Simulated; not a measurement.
# H2Br (doublet): B3LYP, wB97M-V, B2PLYP over a scan of the distance Br1–H2 along a hydrogen transfer, cc-pVDZ, part 2 of 3

Gaussian basis; cc-pVDZ, all electrons in the functionals, frozen cores in the correlation of double hybrids and RPA.

**12. wB97M-V, 1.421 Å**

in.yaml reads:

```yaml
crystal:
  periodic: [false, false, false]
  atoms:
    - {symbol: Br, position_ang: [0.000000, 0.000000, -1.407867]}
    - {symbol: H, position_ang: [0.000000, 0.000000, 0.012733]}
    - {symbol: H, position_ang: [0.000000, 0.000000, 1.395133]}
basis:
  gaussian: {orbitals: cc-pVDZ}
magnetization: {spin_polarized: true, initial_magnetization: 1}
hamiltonian: {xc: {name: wB97M-V}}
output: {orbitals: {seedname: orbitals}}
```

Run with:

```console
$ dft run in.yaml --threads 1 --pin off --events-out ev --progress --plain --max-ram 4096MiB --backend cpu
```

Log (excerpt; [...] marks lines left out):

```text
Functional definition: wB97M-V
  name "wB97M-V"
  cite "Mardirossian & Head-Gordon, J. Chem. Phys. 144, 214110 (2016) doi:10.1063/1.4952647"
  cite "Becke, J. Chem. Phys. 107, 8554 (1997) doi:10.1063/1.475007"
  cite "Vydrov & Van Voorhis, J. Chem. Phys. 133, 244103 (2010) doi:10.1063/1.3521275"
  # Of w^i u^j: cxij and so on, Table III.
[...]
  gx(w, u) = 1 - cx + cx01*u + cx10*w
[...]
407 factors; integrals over basis functions are off by at most 1.7e-3 eV
89 factors; integrals over basis functions are off by at most 1.4e-5 eV
[...]
mean field -70071.13462391 eV, -2575.0667015077 hartree, gradient 3.5e-5 eV, S^2 0.752705; 0 other end points of the search recorded, 0 dependent functions left out
reference -70071.13464893 eV, -2575.0667024271 hartree; 19, 18 occupied and 18, 19 virtual orbitals, 407 factors
Total energy: -70071.13464893 eV, -2575.0667024271 hartree
```

Wall time 3.7 s (1 thread of AMD EPYC 7R13, shared host).

From the report: ⟨S²⟩ of the determinant 0.753 (pure doublet: 0.75).

**13. wB97M-V, 1.512 Å**

in.yaml reads:

```yaml
crystal:
  periodic: [false, false, false]
  atoms:
    - {symbol: Br, position_ang: [0.000000, 0.000000, -1.438333]}
    - {symbol: H, position_ang: [0.000000, 0.000000, 0.073667]}
    - {symbol: H, position_ang: [0.000000, 0.000000, 1.364667]}
basis:
  gaussian: {orbitals: cc-pVDZ}
magnetization: {spin_polarized: true, initial_magnetization: 1}
hamiltonian: {xc: {name: wB97M-V}}
output: {orbitals: {seedname: orbitals}}
```

The command is unchanged.

Log (excerpt; [...] marks lines left out):

```text
Functional definition: wB97M-V
  name "wB97M-V"
  cite "Mardirossian & Head-Gordon, J. Chem. Phys. 144, 214110 (2016) doi:10.1063/1.4952647"
  cite "Becke, J. Chem. Phys. 107, 8554 (1997) doi:10.1063/1.475007"
  cite "Vydrov & Van Voorhis, J. Chem. Phys. 133, 244103 (2010) doi:10.1063/1.3521275"
  # Of w^i u^j: cxij and so on, Table III.
[...]
  gx(w, u) = 1 - cx + cx01*u + cx10*w
[...]
405 factors; integrals over basis functions are off by at most 1.2e-3 eV
90 factors; integrals over basis functions are off by at most 1.5e-5 eV
[...]
mean field -70071.16133931 eV, -2575.0676832808 hartree, gradient 4.2e-5 eV, S^2 0.755873; 0 other end points of the search recorded, 0 dependent functions left out
reference -70071.16136435 eV, -2575.0676842008 hartree; 19, 18 occupied and 18, 19 virtual orbitals, 405 factors
Total energy: -70071.16136435 eV, -2575.0676842008 hartree
```

Run time: 5 s. Hardware: 1 thread of AMD EPYC 7R13, shared host.

From the report: ⟨S²⟩ of the determinant 0.756 (pure doublet: 0.75).

From 1.421 Å: -0.6 kcal/mol.

**14. wB97M-V, 1.603 Å**

in.yaml reads:

```yaml
crystal:
  periodic: [false, false, false]
  atoms:
    - {symbol: Br, position_ang: [0.000000, 0.000000, -1.468667]}
    - {symbol: H, position_ang: [0.000000, 0.000000, 0.134333]}
    - {symbol: H, position_ang: [0.000000, 0.000000, 1.334333]}
basis:
  gaussian: {orbitals: cc-pVDZ}
magnetization: {spin_polarized: true, initial_magnetization: 1}
hamiltonian: {xc: {name: wB97M-V}}
output: {orbitals: {seedname: orbitals}}
```

Same command.

Log (excerpt; [...] marks lines left out):

```text
Functional definition: wB97M-V
  name "wB97M-V"
  cite "Mardirossian & Head-Gordon, J. Chem. Phys. 144, 214110 (2016) doi:10.1063/1.4952647"
  cite "Becke, J. Chem. Phys. 107, 8554 (1997) doi:10.1063/1.475007"
  cite "Vydrov & Van Voorhis, J. Chem. Phys. 133, 244103 (2010) doi:10.1063/1.3521275"
  # Of w^i u^j: cxij and so on, Table III.
[...]
  gx(w, u) = 1 - cx + cx01*u + cx10*w
[...]
405 factors; integrals over basis functions are off by at most 1.1e-3 eV
90 factors; integrals over basis functions are off by at most 1.5e-5 eV
[...]
mean field -70071.14116024 eV, -2575.0669417135 hartree, gradient 5.0e-5 eV, S^2 0.760819; 0 other end points of the search recorded, 0 dependent functions left out
reference -70071.14118530 eV, -2575.0669426343 hartree; 19, 18 occupied and 18, 19 virtual orbitals, 405 factors
Total energy: -70071.14118530 eV, -2575.0669426343 hartree
```

Run time: 4.5 s. Hardware: 1 thread of AMD EPYC 7R13, shared host.

From the report: ⟨S²⟩ of the determinant 0.761 (pure doublet: 0.75).

From 1.421 Å: -0.2 kcal/mol.

**15. wB97M-V, 1.694 Å**

in.yaml reads:

```yaml
crystal:
  periodic: [false, false, false]
  atoms:
    - {symbol: Br, position_ang: [0.000000, 0.000000, -1.499000]}
    - {symbol: H, position_ang: [0.000000, 0.000000, 0.195000]}
    - {symbol: H, position_ang: [0.000000, 0.000000, 1.304000]}
basis:
  gaussian: {orbitals: cc-pVDZ}
magnetization: {spin_polarized: true, initial_magnetization: 1}
hamiltonian: {xc: {name: wB97M-V}}
output: {forces: true, orbitals: {seedname: orbitals}}
```

The command is unchanged.

Log:

```text
Functional definition: wB97M-V
  name "wB97M-V"
  cite "Mardirossian & Head-Gordon, J. Chem. Phys. 144, 214110 (2016) doi:10.1063/1.4952647"
  cite "Becke, J. Chem. Phys. 107, 8554 (1997) doi:10.1063/1.475007"
  cite "Vydrov & Van Voorhis, J. Chem. Phys. 133, 244103 (2010) doi:10.1063/1.3521275"
  # Of w^i u^j: cxij and so on, Table III.
  parameter omega = 0.3/bohr
  parameter cx = 0.15
  parameter cx01 = 1.007
  parameter cx10 = 0.259
  parameter css00 = 0.443
  parameter css04 = -1.437
  parameter css10 = -4.535
  parameter css20 = -3.390
  parameter css43 = 4.278
  parameter cos00 = 1.000
  parameter cos10 = 1.358
  parameter cos20 = 2.924
  parameter cos21 = -8.812
  parameter cos60 = -1.390
  parameter cos61 = 9.142
  parameter b = 6.0
  parameter c = 0.01
  gx(w, u) = 1 - cx + cx01*u + cx10*w
  gss(w, u) = css00 + css04*u^4 + css10*w + css20*w^2 + css43*w^4*u^3
  gos(w, u) = cos00 + cos10*w + (cos20 + cos21*u)*w^2 + (cos60 + cos61*u)*w^6
  exchange = spin_sum(e_x_unif_sr(omega)*gx(b97_w, b97_u_x)) + cx*exact_x_sr(omega) + exact_x_lr(omega)
  correlation = spin_sum(e_c_pw_mod_same_spin*gss(b97_w, b97_u_same))
      + integral(e_c_pw_mod_opposite_spin*gos(b97_w_opposite, b97_u_opposite)) + vv10(b, c)
403 factors; integrals over basis functions are off by at most 1.8e-3 eV
90 factors; integrals over basis functions are off by at most 1.5e-5 eV
mean field evaluation 1: about -70070.7909 eV, gradient 5.8e0 eV
mean field evaluation 2: about -70071.0817 eV, gradient 3.2e0 eV
mean field evaluation 4: about -70071.1567 eV, gradient 2.7e-1 eV
mean field evaluation 8: about -70071.1710 eV, gradient 2.3e-2 eV
mean field evaluation 16: about -70071.1710 eV, gradient 6.5e-5 eV
mean field -70071.17098198 eV, -2575.0680376423 hartree, gradient 6.5e-5 eV, S^2 0.764549; 1 other end points of the search recorded, 0 dependent functions left out
the calculation of the forces begins
reference -70071.17100703 eV, -2575.0680385629 hartree; 19, 18 occupied and 18, 19 virtual orbitals, 403 factors
Total energy: -70071.17100703 eV, -2575.0680385629 hartree
Atom 0 at     0.000000     0.000000    -1.499000 Å, force     0.000000     0.000000     0.836319 eV/Å
Atom 1 at     0.000000     0.000000     0.195000 Å, force    -0.000000    -0.000000     0.851756 eV/Å
Atom 2 at     0.000000     0.000000     1.304000 Å, force     0.000000     0.000000    -1.688075 eV/Å
Dipole moment:     0.000000     0.000000     0.281941 e Å
```

Wall time 4.7 s (1 thread of AMD EPYC 7R13, shared host).

From the report: ⟨S²⟩ of the determinant 0.765 (pure doublet: 0.75).

From 1.421 Å: -0.8 kcal/mol.

**16. wB97M-V, 1.785 Å**

in.yaml reads:

```yaml
crystal:
  periodic: [false, false, false]
  atoms:
    - {symbol: Br, position_ang: [0.000000, 0.000000, -1.529333]}
    - {symbol: H, position_ang: [0.000000, 0.000000, 0.255667]}
    - {symbol: H, position_ang: [0.000000, 0.000000, 1.273667]}
basis:
  gaussian: {orbitals: cc-pVDZ}
magnetization: {spin_polarized: true, initial_magnetization: 1}
hamiltonian: {xc: {name: wB97M-V}}
output: {forces: true, orbitals: {seedname: orbitals}}
```

The command is unchanged.

Log:

```text
Functional definition: wB97M-V
  name "wB97M-V"
  cite "Mardirossian & Head-Gordon, J. Chem. Phys. 144, 214110 (2016) doi:10.1063/1.4952647"
  cite "Becke, J. Chem. Phys. 107, 8554 (1997) doi:10.1063/1.475007"
  cite "Vydrov & Van Voorhis, J. Chem. Phys. 133, 244103 (2010) doi:10.1063/1.3521275"
  # Of w^i u^j: cxij and so on, Table III.
  parameter omega = 0.3/bohr
  parameter cx = 0.15
  parameter cx01 = 1.007
  parameter cx10 = 0.259
  parameter css00 = 0.443
  parameter css04 = -1.437
  parameter css10 = -4.535
  parameter css20 = -3.390
  parameter css43 = 4.278
  parameter cos00 = 1.000
  parameter cos10 = 1.358
  parameter cos20 = 2.924
  parameter cos21 = -8.812
  parameter cos60 = -1.390
  parameter cos61 = 9.142
  parameter b = 6.0
  parameter c = 0.01
  gx(w, u) = 1 - cx + cx01*u + cx10*w
  gss(w, u) = css00 + css04*u^4 + css10*w + css20*w^2 + css43*w^4*u^3
  gos(w, u) = cos00 + cos10*w + (cos20 + cos21*u)*w^2 + (cos60 + cos61*u)*w^6
  exchange = spin_sum(e_x_unif_sr(omega)*gx(b97_w, b97_u_x)) + cx*exact_x_sr(omega) + exact_x_lr(omega)
  correlation = spin_sum(e_c_pw_mod_same_spin*gss(b97_w, b97_u_same))
      + integral(e_c_pw_mod_opposite_spin*gos(b97_w_opposite, b97_u_opposite)) + vv10(b, c)
403 factors; integrals over basis functions are off by at most 1.9e-3 eV
90 factors; integrals over basis functions are off by at most 1.5e-5 eV
mean field evaluation 1: about -70070.9750 eV, gradient 5.2e0 eV
mean field evaluation 2: about -70071.2290 eV, gradient 2.8e0 eV
mean field evaluation 4: about -70071.2782 eV, gradient 6.8e-1 eV
mean field evaluation 8: about -70071.3012 eV, gradient 5.8e-2 eV
mean field evaluation 16: about -70071.3013 eV, gradient 9.5e-5 eV
mean field -70071.30128258 eV, -2575.0728261009 hartree, gradient 1.5e-5 eV, S^2 0.762927; 1 other end points of the search recorded, 0 dependent functions left out
the calculation of the forces begins
reference -70071.30130759 eV, -2575.0728270199 hartree; 19, 18 occupied and 18, 19 virtual orbitals, 403 factors
Total energy: -70071.30130759 eV, -2575.0728270199 hartree
Atom 0 at     0.000000     0.000000    -1.529333 Å, force     0.000000     0.000000     0.351293 eV/Å
Atom 1 at     0.000000     0.000000     0.255667 Å, force    -0.000000    -0.000000     1.961861 eV/Å
Atom 2 at     0.000000     0.000000     1.273667 Å, force     0.000000     0.000000    -2.313153 eV/Å
Dipole moment:     0.000000     0.000000     0.242220 e Å
```

It took 6 s on 1 thread of AMD EPYC 7R13, shared host.

From the report: ⟨S²⟩ of the determinant 0.763 (pure doublet: 0.75).

From 1.421 Å: -3.8 kcal/mol.

**17. wB97M-V, 1.876 Å**

in.yaml reads:

```yaml
crystal:
  periodic: [false, false, false]
  atoms:
    - {symbol: Br, position_ang: [0.000000, 0.000000, -1.559667]}
    - {symbol: H, position_ang: [0.000000, 0.000000, 0.316333]}
    - {symbol: H, position_ang: [0.000000, 0.000000, 1.243333]}
basis:
  gaussian: {orbitals: cc-pVDZ}
magnetization: {spin_polarized: true, initial_magnetization: 1}
hamiltonian: {xc: {name: wB97M-V}}
output: {orbitals: {seedname: orbitals}}
```

Launched as before.

Log (excerpt; [...] marks lines left out):

```text
Functional definition: wB97M-V
  name "wB97M-V"
  cite "Mardirossian & Head-Gordon, J. Chem. Phys. 144, 214110 (2016) doi:10.1063/1.4952647"
  cite "Becke, J. Chem. Phys. 107, 8554 (1997) doi:10.1063/1.475007"
  cite "Vydrov & Van Voorhis, J. Chem. Phys. 133, 244103 (2010) doi:10.1063/1.3521275"
  # Of w^i u^j: cxij and so on, Table III.
[...]
  gx(w, u) = 1 - cx + cx01*u + cx10*w
[...]
401 factors; integrals over basis functions are off by at most 1.9e-3 eV
90 factors; integrals over basis functions are off by at most 1.5e-5 eV
[...]
mean field -70071.50705993 eV, -2575.0803882792 hartree, gradient 1.4e-5 eV, S^2 0.758146; 1 other end points of the search recorded, 0 dependent functions left out
reference -70071.50708490 eV, -2575.0803891965 hartree; 19, 18 occupied and 18, 19 virtual orbitals, 401 factors
Total energy: -70071.50708490 eV, -2575.0803891965 hartree
```

Run time: 6 s. Hardware: 1 thread of AMD EPYC 7R13, shared host.

From the report: ⟨S²⟩ of the determinant 0.758 (pure doublet: 0.75).

From 1.421 Å: -8.6 kcal/mol.

**18. wB97M-V, 1.967 Å**

in.yaml reads:

```yaml
crystal:
  periodic: [false, false, false]
  atoms:
    - {symbol: Br, position_ang: [0.000000, 0.000000, -1.590000]}
    - {symbol: H, position_ang: [0.000000, 0.000000, 0.377000]}
    - {symbol: H, position_ang: [0.000000, 0.000000, 1.213000]}
basis:
  gaussian: {orbitals: cc-pVDZ}
magnetization: {spin_polarized: true, initial_magnetization: 1}
hamiltonian: {xc: {name: wB97M-V}}
output: {forces: true, orbitals: {seedname: orbitals}}
```

The command is unchanged.

Log:

```text
Functional definition: wB97M-V
  name "wB97M-V"
  cite "Mardirossian & Head-Gordon, J. Chem. Phys. 144, 214110 (2016) doi:10.1063/1.4952647"
  cite "Becke, J. Chem. Phys. 107, 8554 (1997) doi:10.1063/1.475007"
  cite "Vydrov & Van Voorhis, J. Chem. Phys. 133, 244103 (2010) doi:10.1063/1.3521275"
  # Of w^i u^j: cxij and so on, Table III.
  parameter omega = 0.3/bohr
  parameter cx = 0.15
  parameter cx01 = 1.007
  parameter cx10 = 0.259
  parameter css00 = 0.443
  parameter css04 = -1.437
  parameter css10 = -4.535
  parameter css20 = -3.390
  parameter css43 = 4.278
  parameter cos00 = 1.000
  parameter cos10 = 1.358
  parameter cos20 = 2.924
  parameter cos21 = -8.812
  parameter cos60 = -1.390
  parameter cos61 = 9.142
  parameter b = 6.0
  parameter c = 0.01
  gx(w, u) = 1 - cx + cx01*u + cx10*w
  gss(w, u) = css00 + css04*u^4 + css10*w + css20*w^2 + css43*w^4*u^3
  gos(w, u) = cos00 + cos10*w + (cos20 + cos21*u)*w^2 + (cos60 + cos61*u)*w^6
  exchange = spin_sum(e_x_unif_sr(omega)*gx(b97_w, b97_u_x)) + cx*exact_x_sr(omega) + exact_x_lr(omega)
  correlation = spin_sum(e_c_pw_mod_same_spin*gss(b97_w, b97_u_same))
      + integral(e_c_pw_mod_opposite_spin*gos(b97_w_opposite, b97_u_opposite)) + vv10(b, c)
401 factors; integrals over basis functions are off by at most 1.7e-3 eV
90 factors; integrals over basis functions are off by at most 1.1e-5 eV
mean field evaluation 1: about -70071.4754 eV, gradient 3.8e0 eV
mean field evaluation 2: about -70071.6515 eV, gradient 1.6e0 eV
mean field evaluation 4: about -70071.6753 eV, gradient 5.9e-1 eV
mean field evaluation 8: about -70071.7019 eV, gradient 5.8e-2 eV
mean field evaluation 16: about -70071.7020 eV, gradient 6.8e-5 eV
mean field -70071.70201445 eV, -2575.0875527256 hartree, gradient 8.2e-7 eV, S^2 0.754457; 1 other end points of the search recorded, 0 dependent functions left out
the calculation of the forces begins
reference -70071.70203938 eV, -2575.0875536417 hartree; 19, 18 occupied and 18, 19 virtual orbitals, 401 factors
Total energy: -70071.70203938 eV, -2575.0875536417 hartree
Atom 0 at     0.000000     0.000000    -1.590000 Å, force     0.000000     0.000000    -0.352463 eV/Å
Atom 1 at     0.000000     0.000000     0.377000 Å, force    -0.000000    -0.000000     1.665991 eV/Å
Atom 2 at     0.000000     0.000000     1.213000 Å, force    -0.000000    -0.000000    -1.313528 eV/Å
Dipole moment:    -0.000000     0.000000     0.154549 e Å
```

Run time: 15 s. Hardware: 1 thread of AMD EPYC 7R13, shared host.

From the report: ⟨S²⟩ of the determinant 0.754 (pure doublet: 0.75).

From 1.421 Å: -13.1 kcal/mol.

**19. wB97M-V, 2.058 Å**

in.yaml reads:

```yaml
crystal:
  periodic: [false, false, false]
  atoms:
    - {symbol: Br, position_ang: [0.000000, 0.000000, -1.620333]}
    - {symbol: H, position_ang: [0.000000, 0.000000, 0.437667]}
    - {symbol: H, position_ang: [0.000000, 0.000000, 1.182667]}
basis:
  gaussian: {orbitals: cc-pVDZ}
magnetization: {spin_polarized: true, initial_magnetization: 1}
hamiltonian: {xc: {name: wB97M-V}}
output: {orbitals: {seedname: orbitals}}
```

The command is unchanged.

Log (excerpt; [...] marks lines left out):

```text
Functional definition: wB97M-V
  name "wB97M-V"
  cite "Mardirossian & Head-Gordon, J. Chem. Phys. 144, 214110 (2016) doi:10.1063/1.4952647"
  cite "Becke, J. Chem. Phys. 107, 8554 (1997) doi:10.1063/1.475007"
  cite "Vydrov & Van Voorhis, J. Chem. Phys. 133, 244103 (2010) doi:10.1063/1.3521275"
  # Of w^i u^j: cxij and so on, Table III.
[...]
  gx(w, u) = 1 - cx + cx01*u + cx10*w
[...]
401 factors; integrals over basis functions are off by at most 1.4e-3 eV
90 factors; integrals over basis functions are off by at most 1.1e-5 eV
[...]
mean field -70071.76361207 eV, -2575.0898163962 hartree, gradient 2.4e-6 eV, S^2 0.752642; 1 other end points of the search recorded, 0 dependent functions left out
reference -70071.76363696 eV, -2575.0898173109 hartree; 19, 18 occupied and 18, 19 virtual orbitals, 401 factors
Total energy: -70071.76363696 eV, -2575.0898173109 hartree
```

Run time: 4.7 s. Hardware: 1 thread of AMD EPYC 7R13, shared host.

From the report: ⟨S²⟩ of the determinant 0.753 (pure doublet: 0.75).

From 1.421 Å: -14.5 kcal/mol.

[end of part 2 of 3]
